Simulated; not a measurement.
**MnS (Pm-3m): test of the smearing width from a Python script**

How much does the smearing width move the energy of MnS (Pm-3m)? Wanted for MnS (Pm-3m): a test of the smearing width.

Program: the Python package of the program. Level of theory: DFT LDA+U, plane waves, PAW. These are calculated values, not measurements.

### Step 1. Starting point

Symmetry: Pm-3m, No. 221, cubic system. The conventional cell has a = 3.099 Å, b = 3.099 Å, c = 3.099 Å, α = 90.00°, β = 90.00°, γ = 90.00°. Mn (site symmetry m-3m) has 8 S at 2.68 Å as nearest neighbours. Around S (site symmetry m-3m) lie 8 Mn at 2.68 Å.

mns.cif, read by the script:

```cif
data_MnS
_cell_length_a 3.099040
_cell_length_b 3.099040
_cell_length_c 3.099040
_cell_angle_alpha 90.00000
_cell_angle_beta 90.00000
_cell_angle_gamma 90.00000
_symmetry_space_group_name_H-M 'P 1'
_symmetry_Int_Tables_number 1
loop_
_symmetry_equiv_pos_as_xyz
'x, y, z'
loop_
_atom_site_label
_atom_site_type_symbol
_atom_site_fract_x
_atom_site_fract_y
_atom_site_fract_z
Mn1 Mn    0.500000    0.500000    0.500000
S2 S    0.000000    0.000000    0.000000
```

### Step 2. The code

The input, run_smear.py:

```python
"""How the energy of MnS depends on the smearing."""

import dft
from ase.io import read
from tabulate import tabulate


def main() -> None:
    atoms = read("mns.cif")
    mns = dft.Crystal.from_ase(atoms).moments(Mn=5.2)

    model = mns.calculation()
    model = model.functional("LDA")
    model = model.hubbard("Mn", "d", u=3.9, j=0.9)
    model = model.kpoints(9)
    model = model.spin(dft.SpinTreatment.COLLINEAR).basis(34 * dft.Ry)
    model = model.forces()
    model = model.stress()

    rows = []
    for value in [0.3, 0.2, 0.1, 0.05]:
        summary = model.occupations("cold", width=value).run(threads=1, pin="off").report
        rows.append((value, summary["free_energy_ev"] / len(summary["lattice"]["sites"]), summary["n_iterations"], sum(summary["stress_gpa"][i][i] for i in range(3)) / 3, max(abs(f) for row in summary["forces_ev_ang"] for f in row), summary["magnetization_mub"], summary["n_kpoints"]))

    print(tabulate(rows, headers=["width (eV)", "F/atom (eV)", "iterations", "P (GPa)", "max component (eV/A)", "moment (muB)", "k-points"], floatfmt=".4f", tablefmt="grid"))

    # the last row is the reference
    for row in rows[:-1]:
        shift = 1000 * (row[1] - rows[-1][1])
        print(f"{row[0]}: {shift:+.2f} meV/atom" + ("  (within 1 meV)" if abs(shift) < 1 else ""))


if __name__ == "__main__":
    main()
```

### Step 3. The input behind the calls

The package turns the script's settings into the engine's input (first run):

```yaml
crystal:
  lattice:
    - [3.09904, 0.0, 0.0]
    - [0.0, 3.09904, 0.0]
    - [0.0, 0.0, 3.09904]
  atoms:
    - { symbol: Mn, position: [0.5, 0.5, 0.5] }
    - { symbol: S, position: [0.0, 0.0, 0.0] }
basis:
  ecutwfc: 462.593566181796
kpoints:
  mp_grid:
    grid: [9, 9, 9]
hamiltonian:
  xc: lda
  hubbard:
    - { species: Mn, l: d, u: 3.9, j: 0.9 }
magnetization:
  spin_polarized: true
  per_species:
    Mn: 5.2
scf:
  occupations:
    method: cold
    width: 0.3
output:
  forces: true
  stress: true
```

### Step 4. Launch

Run with:

```
$ python run_smear.py
```

Log:

```text
+--------------+---------------+--------------+-----------+------------------------+----------------+------------+
|   width (eV) |   F/atom (eV) |   iterations |   P (GPa) |   max component (eV/A) |   moment (muB) |   k-points |
+==============+===============+==============+===========+========================+================+============+
|       0.3000 |    -2354.6838 |           12 |    5.9941 |                 0.0000 |         4.6455 |         35 |
+--------------+---------------+--------------+-----------+------------------------+----------------+------------+
|       0.2000 |    -2354.6833 |           12 |    5.9114 |                 0.0000 |         4.6366 |         35 |
+--------------+---------------+--------------+-----------+------------------------+----------------+------------+
|       0.1000 |    -2354.6836 |           12 |    5.7596 |                 0.0000 |         4.6186 |         35 |
+--------------+---------------+--------------+-----------+------------------------+----------------+------------+
|       0.0500 |    -2354.6837 |           17 |    5.5195 |                 0.0000 |         4.6013 |         35 |
+--------------+---------------+--------------+-----------+------------------------+----------------+------------+
0.3: -0.12 meV/atom  (within 1 meV)
0.2: +0.32 meV/atom  (within 1 meV)
0.1: +0.08 meV/atom  (within 1 meV)
```

Run time: 15 s. Hardware: 1 thread of Arm Neoverse V2, shared host; peak memory 0.46 GiB.

### Step 5. What changed from run to run

The engine's inputs for the other runs:

Run 2, against run 1:

```diff
@@ -25 +25 @@
-    width: 0.3
+    width: 0.2
```

Run 3, against run 1:

```diff
@@ -25 +25 @@
-    width: 0.3
+    width: 0.1
```

Run 4, against run 1:

```diff
@@ -25 +25 @@
-    width: 0.3
+    width: 0.05
```

### Step 6. Run by run

One row for each of the 4 runs:

| run | width (eV) | energy from run 4 (meV/atom) | the same at zero width (meV/atom) | pressure (GPa) | moment (μB/cell) | SCF cycles | CPU time (s) |
| --- | --- | --- | --- | --- | --- | --- | --- |
| 1 | 0.3 | -0.12 | 0.58 | 5.99 | 4.65 | 12 | 3.5 |
| 2 | 0.2 | 0.32 | 0.44 | 5.91 | 4.64 | 12 | 3.1 |
| 3 | 0.1 | 0.08 | 0.03 | 5.76 | 4.62 | 12 | 3.1 |
| 4 | 0.05 | 0.00 | 0.00 | 5.52 | 4.60 | 17 | 3.9 |

Energies are free energies F = E - TS of the smeared occupations. 

### Step 7. What came out

| quantity | value |
| --- | --- |
| runs compared | 4 |
| last run but one, from the last | +0.08 meV/atom |
| within 5 meV/atom of the last run from | 0.3 |

**Reading.** From width 0.3 eV on, the energy stays within 1 meV/atom of the last run. The last run is only the end of the list, not the zero-width limit. F spreads over 0.4 meV/atom, the estimate for zero width over 0.6. Caveats:
- The mesh is modest for a metal, so energies can be off by several to tens of meV an atom and pressures by half a GPa or more; differences at equal mesh fare better.
- The overall sign of a collinear moment is arbitrary, and semilocal functionals can give small moments to compounds that are paramagnetic.
- Forces vanish by symmetry here and test nothing.
- With one magnetic atom the cell can hold only ferromagnetic order.
- The narrowest width needs the finest mesh, so the last row is no converged reference.
- Pressure is positive in compression.
- At these settings the cell as given stands under about 6 GPa, so it isn't at this functional's equilibrium volume.
- The structure comes from a database of computed cells and needn't be a stable or known phase.
